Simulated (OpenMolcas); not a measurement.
# Tc³⁺ among point charges: CASSCF and CASPT2 levels and susceptibility, part 2 of 2

Aim: the splitting of the states of Tc³⁺ in the field of 6 point charges, its lowest levels with spin-orbit coupling and its magnetic susceptibility.

OpenMolcas 26.06; ANO-RCC-VDZP, DKH2, active space 4 electrons in 5 orbitals (4d), orbitals: per spin and parity. Surroundings: 6 point charges of -1.7 e arranged as an octahedron (Oh), 2.17 Å from the ion.

## Step 7: CASPT2: IPEA 0.25, imaginary shift 0.1 (closed shells correlated: 4s 4p)

a.inp reads:

```
>>> COPY JOB001 $Project.JobIph
&CASPT2
Multistate=5 1 2 3 4 5
NoMult
Frozen=8 6
IPEA=0.25
Imaginary=0.1
MaxIter=60
WThr=0.0 0.3 0.05
PrWF=0.5
NoMix
>>> COPY JOB002 $Project.JobIph
&CASPT2
Multistate=45 1 2 3 4 5 6 7 8 9 10 11 12 13 14 15 16 17 18 19 20 21 22
23 24 25 26 27 28 29 30 31 32 33 34 35 36 37 38 39 40 41 42 43 44 45
NoMult
Frozen=8 6
IPEA=0.25
Imaginary=0.1
MaxIter=60
WThr=0.0 0.3 0.05
PrWF=0.5
NoMix
>>> COPY JOB003 $Project.JobIph
&CASPT2
Multistate=50 1 2 3 4 5 6 7 8 9 10 11 12 13 14 15 16 17 18 19 20 21 22
23 24 25 26 27 28 29 30 31 32 33 34 35 36 37 38 39 40 41 42 43 44 45 46
47 48 49 50
NoMult
Frozen=8 6
IPEA=0.25
Imaginary=0.1
MaxIter=60
WThr=0.0 0.3 0.05
PrWF=0.5
NoMix
```

The run is started by

```console
$ OMP_NUM_THREADS=1 MOLCAS_MEM=1689 MOLCAS_PROJECT=a pymolcas a.inp > a.log
```

Output:

```text
Orbital specifications:
      -----------------------

      Symmetry species                           1   2
                                                ag  au
      Frozen orbitals                            8   6
      Inactive orbitals                          1   3
      Active orbitals                            5   0
      Secondary orbitals                         7  13
      Deleted orbitals                           0   0
      Number of basis functions                 21  22
Type of calculation                        SS-CASPT2
      Fock operator                              state-specific
      IPEA shift                                 0.25
      Real shift                                 0.00
      Imaginary shift                            0.10
      The input orbitals will be transformed to quasi-canonical
Reference energy:       -4288.1761141768
      E2 (Non-variational):      -0.2148409403
      Shift correction:          -0.0001251253
      E2 (Variational):          -0.2149660656
      Total energy:           -4288.3910802424
      Residual norm:              0.0000001338
      Reference weight:           0.95285
      Contributions to the CASPT2 correlation energy
      Active & Virtual Only:         -0.0309530912
      One Inactive Excited:          -0.1050399168
      Two Inactive Excited:          -0.0788479323
Reference energy:       -4288.1761141768
      E2 (Non-variational):      -0.2148867202
      Shift correction:          -0.0001252056
      E2 (Variational):          -0.2150119258
      Total energy:           -4288.3911261026
      Residual norm:              0.0000003533
      Reference weight:           0.95283
      Contributions to the CASPT2 correlation energy
      Active & Virtual Only:         -0.0309530430
      One Inactive Excited:          -0.1050866094
      Two Inactive Excited:          -0.0788470678
::    CASPT2 Root  1     Total energy:  -4288.39108024
::    CASPT2 Root  2     Total energy:  -4288.39112610
::    CASPT2 Root  3     Total energy:  -4288.35971542
::    CASPT2 Root  4     Total energy:  -4288.35971542
::    CASPT2 Root  5     Total energy:  -4288.35971679
Orbital specifications:
      -----------------------

      Symmetry species                           1   2
                                                ag  au
      Frozen orbitals                            8   6
      Inactive orbitals                          1   3
      Active orbitals                            5   0
      Secondary orbitals                         7  13
      Deleted orbitals                           0   0
      Number of basis functions                 21  22
Type of calculation                        SS-CASPT2
      Fock operator                              state-specific
      IPEA shift                                 0.25
      Real shift                                 0.00
      Imaginary shift                            0.10
      The input orbitals will be transformed to quasi-canonical
Reference energy:       -4288.1174856509
      E2 (Non-variational):      -0.2191750954
      Shift correction:          -0.0001429993
      E2 (Variational):          -0.2193180946
      Total energy:           -4288.3368037455
      Residual norm:              0.0000001780
      Reference weight:           0.95133
      Contributions to the CASPT2 correlation energy
      Active & Virtual Only:         -0.0332076253
      One Inactive Excited:          -0.1061363762
      Two Inactive Excited:          -0.0798310939
Reference energy:       -4288.1174856509
      E2 (Non-variational):      -0.2191750605
      Shift correction:          -0.0001429977
      E2 (Variational):          -0.2193180582
      Total energy:           -4288.3368037091
      Residual norm:              0.0000001780
      Reference weight:           0.95133
      Contributions to the CASPT2 correlation energy
      Active & Virtual Only:         -0.0332076231
      One Inactive Excited:          -0.1061363427
      Two Inactive Excited:          -0.0798310947
::    CASPT2 Root  1     Total energy:  -4288.33680375
::    CASPT2 Root  2     Total energy:  -4288.33680371
::    CASPT2 Root  3     Total energy:  -4288.33690439
::    CASPT2 Root  4     Total energy:  -4288.31457847
::    CASPT2 Root  5     Total energy:  -4288.31478324
::    CASPT2 Root  6     Total energy:  -4288.31618134
::    CASPT2 Root  7     Total energy:  -4288.31601737
::    CASPT2 Root  8     Total energy:  -4288.31602266
::    CASPT2 Root  9     Total energy:  -4288.31283607
::    CASPT2 Root 10     Total energy:  -4288.31267421
::    CASPT2 Root 11     Total energy:  -4288.31275580
::    CASPT2 Root 12     Total energy:  -4288.30761040
::    CASPT2 Root 13     Total energy:  -4288.30457870
::    CASPT2 Root 14     Total energy:  -4288.29284882
::    CASPT2 Root 15     Total energy:  -4288.29260090
::    CASPT2 Root 16     Total energy:  -4288.28562699
::    CASPT2 Root 17     Total energy:  -4288.28567310
::    CASPT2 Root 18     Total energy:  -4288.28566963
::    CASPT2 Root 19     Total energy:  -4288.28163914
::    CASPT2 Root 20     Total energy:  -4288.28164934
::    CASPT2 Root 21     Total energy:  -4288.28159516
::    CASPT2 Root 22     Total energy:  -4288.27682077
::    CASPT2 Root 23     Total energy:  -4288.27680821
::    CASPT2 Root 24     Total energy:  -4288.27677735
::    CASPT2 Root 25     Total energy:  -4288.26225105
::    CASPT2 Root 26     Total energy:  -4288.26224826
::    CASPT2 Root 27     Total energy:  -4288.26226748
::    CASPT2 Root 28     Total energy:  -4288.26587368
::    CASPT2 Root 29     Total energy:  -4288.26567042
::    CASPT2 Root 30     Total energy:  -4288.25375882
Orbital specifications:
      -----------------------

      Symmetry species                           1   2
                                                ag  au
      Frozen orbitals                            8   6
      Inactive orbitals                          1   3
      Active orbitals                            5   0
      Secondary orbitals                         7  13
      Deleted orbitals                           0   0
      Number of basis functions                 21  22
Type of calculation                        SS-CASPT2
      Fock operator                              state-specific
      IPEA shift                                 0.25
      Real shift                                 0.00
      Imaginary shift                            0.10
      The input orbitals will be transformed to quasi-canonical
Reference energy:       -4288.0772760937
      E2 (Non-variational):      -0.2235615627
      Shift correction:          -0.0001453081
      E2 (Variational):          -0.2237068708
      Total energy:           -4288.3009829646
      Residual norm:              0.0000008030
      Reference weight:           0.94994
      Contributions to the CASPT2 correlation energy
      Active & Virtual Only:         -0.0337716238
      One Inactive Excited:          -0.1098738127
      Two Inactive Excited:          -0.0799161262
Reference energy:       -4288.0772760937
      E2 (Non-variational):      -0.2234722486
      Shift correction:          -0.0001447156
      E2 (Variational):          -0.2236169641
      Total energy:           -4288.3008930579
      Residual norm:              0.0000007826
      Reference weight:           0.94999
      Contributions to the CASPT2 correlation energy
      Active & Virtual Only:         -0.0337095683
      One Inactive Excited:          -0.1098660865
      Two Inactive Excited:          -0.0798965938
::    CASPT2 Root  1     Total energy:  -4288.30098296
::    CASPT2 Root  2     Total energy:  -4288.30089306
::    CASPT2 Root  3     Total energy:  -4288.30111445
::    CASPT2 Root  4     Total energy:  -4288.29726467
::    CASPT2 Root  5     Total energy:  -4288.29704453
::    CASPT2 Root  6     Total energy:  -4288.28690679
::    CASPT2 Root  7     Total energy:  -4288.27754489
::    CASPT2 Root  8     Total energy:  -4288.27937672
::    CASPT2 Root  9     Total energy:  -4288.27938056
::    CASPT2 Root 10     Total energy:  -4288.27947660
::    CASPT2 Root 11     Total energy:  -4288.27454323
::    CASPT2 Root 12     Total energy:  -4288.27424408
::    CASPT2 Root 13     Total energy:  -4288.27421620
::    CASPT2 Root 14     Total energy:  -4288.26522249
::    CASPT2 Root 15     Total energy:  -4288.26437050
::    CASPT2 Root 16     Total energy:  -4288.24631233
::    CASPT2 Root 17     Total energy:  -4288.24675133
::    CASPT2 Root 18     Total energy:  -4288.24670774
::    CASPT2 Root 19     Total energy:  -4288.24379767
::    CASPT2 Root 20     Total energy:  -4288.24410900
::    CASPT2 Root 21     Total energy:  -4288.24379597
::    CASPT2 Root 22     Total energy:  -4288.22633133
::    CASPT2 Root 23     Total energy:  -4288.22633152
::    CASPT2 Root 24     Total energy:  -4288.22551399
::    CASPT2 Root 25     Total energy:  -4288.22778418
::    CASPT2 Root 26     Total energy:  -4288.22675880
::    CASPT2 Root 27     Total energy:  -4288.22676431
::    CASPT2 Root 28     Total energy:  -4288.21673103
::    CASPT2 Root 29     Total energy:  -4288.21601703
::    CASPT2 Root 30     Total energy:  -4288.21600091
```

This run: 5.2 s of run time, 1 thread, shared host.

SS-CASPT2: lowest energy less the reference's lowest, -0.2150 hartree; reference weights 0.935 to 0.953.

Spin-free states, with their symmetry labels:

```
state  degeneracy  E (cm-1)  free-ion L (%)
   5E           2         0         D (100)
  5T2           3      6889         D (100)
  3T1           3     11910          H (53)
  3T1           3     16467          H (44)
   3E           2     16773          H (94)
  3T2           3     17195          F (48)
  3A2           1     18325         F (100)
  3A1           1     18990         G (100)
  1T2           3     19776          G (49)
   1E           2     20619          I (79)
   3E           2     21592          G (76)
  1A1           1     22868          G (42)
  3T1           3     23143          H (67)
  3T2           3     24027          H (48)
  1T2           3     24514          I (60)
  1A2           1     24923          I (97)
  3T1           3     25086          G (43)
  1T1           3     25628          I (51)
   3E           2     27507          D (78)
   1E           2     27721          G (54)
  3T2           3     28279          G (73)
  3T2           3     28494          D (90)
  3T1           3     30129          F (38)
  1T2           3     31717          I (88)
```

With spin-orbit coupling:

| E (cm-1) | Degeneracy | Label | 2S+1 |
| --- | --- | --- | --- |
| 0 | 1 | A1 | 5 |
| 150 | 3 | T1 | 5 |
| 280 | 2 | E | 5 |
| 370 | 3 | T2 | 5 |
| 450 | 1 | A2 | 5 |
| 6820 | 3 | T2 | 5 |
| 6860 | 3 | T1 | 5 |
| 6900 | 1 | A1 | 5 |
| 7520 | 3 | T1 | 5 |
| 7540 | 2 | E | 5 |
| 7920 | 3 | T2 | 5 |
| 11370 | 1 | A1 | 3 |
| 12040 | 3 | T1 | 3 |
| 12330 | 3 | T2 | 3 |
| 12450 | 2 | E | 3 |
| 16020 | 1 | A1 | 3 |
| 16400 | 3 | T1 | 3 |
| 16760 | 3 | T2 | 3 |
| 16960 | 2 | E | 3 |
| 17050 | 3 | T1 | 3 |
| 17460 | 3 | T2 | 3 |
| 17560 | 3 | T1 | 3 |
| 17730 | 2 | E | 3 |
| 17920 | 3 | T2 | 3 |

Powder χT (cm³ K/mol): 0.04 at 2 K, 0.10 at 5 K, 0.20 at 10 K, 0.41 at 20 K, 1.00 at 50 K, 1.67 at 100 K, 2.00 at 150 K, 2.18 at 200 K, 2.30 at 250 K, 2.37 at 300 K.

A ligand-field fit to the states below 45000 cm-1 gives 10Dq = 7170 cm-1, B = 678 cm-1 and C = 3224 cm-1 (C/B = 4.76), with a deviation of 470 cm-1.

## Step 8: The methods side by side

A. CASSCF
B. SS-CASPT2, IPEA 0.25, imaginary shift 0.1 (closed shells correlated: 4s 4p)

```
method  ground state  first state of that spin (cm-1)  first gap with spin-orbit (cm-1)  χT at 300 K
     A            5E                         5T2 6561                             139.7         2.36
     B            5E                         5T2 6889                             145.5         2.37
```

## Step 9: Outcome

What follows sums up all 2 parts.

```
                                            quantity                                                                        value
                                              method  SS-CASPT2, IPEA 0.25, imaginary shift 0.1 (closed shells correlated: 4s 4p)
                              spin-free ground state                                               5E, 2-fold in its orbital part
first state of the same spin within the active space                                                             5T2 at 6890 cm⁻¹
                                        lowest level                                                                    1-fold A1
                                          next level                                                                   145.5 cm⁻¹
                                         χT at 300 K                                                               2.37 cm³ K/mol
                           effective moment at 300 K                                                                      4.35 μB
```

Cost by method:

```
                                              method  time of its own steps  time with the reference
                                           A. CASSCF                   19 s                     19 s
B. SS-CASPT2, IPEA 0.25, imaginary shift 0.1, +4s 4p                  5.2 s                     24 s
```

Times are of one thread on a shared host.

The spin-free ground state (5E) comes to 100 % from free-ion D terms and keeps the highest spin of the shell. χT at 300 K is 2.37, against 3.01 cm³ K/mol for the spin alone, so spin-orbit coupling lowers it. An active space of the d shell alone favours high spin; real ions in strong fields can be low spin. A ligand-field fit to the states below 45000 cm-1 gives 10Dq = 7170 cm-1, B = 678 cm-1 and C = 3224 cm-1 (C/B = 4.76), with a deviation of 470 cm-1. CASPT2 does not keep the components of a term degenerate, and the means are used. An orbital doublet at a regular site is open to a Jahn-Teller distortion, which this geometry leaves out. The field of point charges can differ much from that of real complexes. With metal d orbitals alone active, the gaps between spin states are rough; where two lie within a few thousand cm-1, their order is open. Point charges carry no covalency, so the field is a model and not that of real ligands.

Time and hardware: of two timed runs behind this, the shorter took 5.2 s of wall time and the longer 19 s, on one thread (processor not recorded).
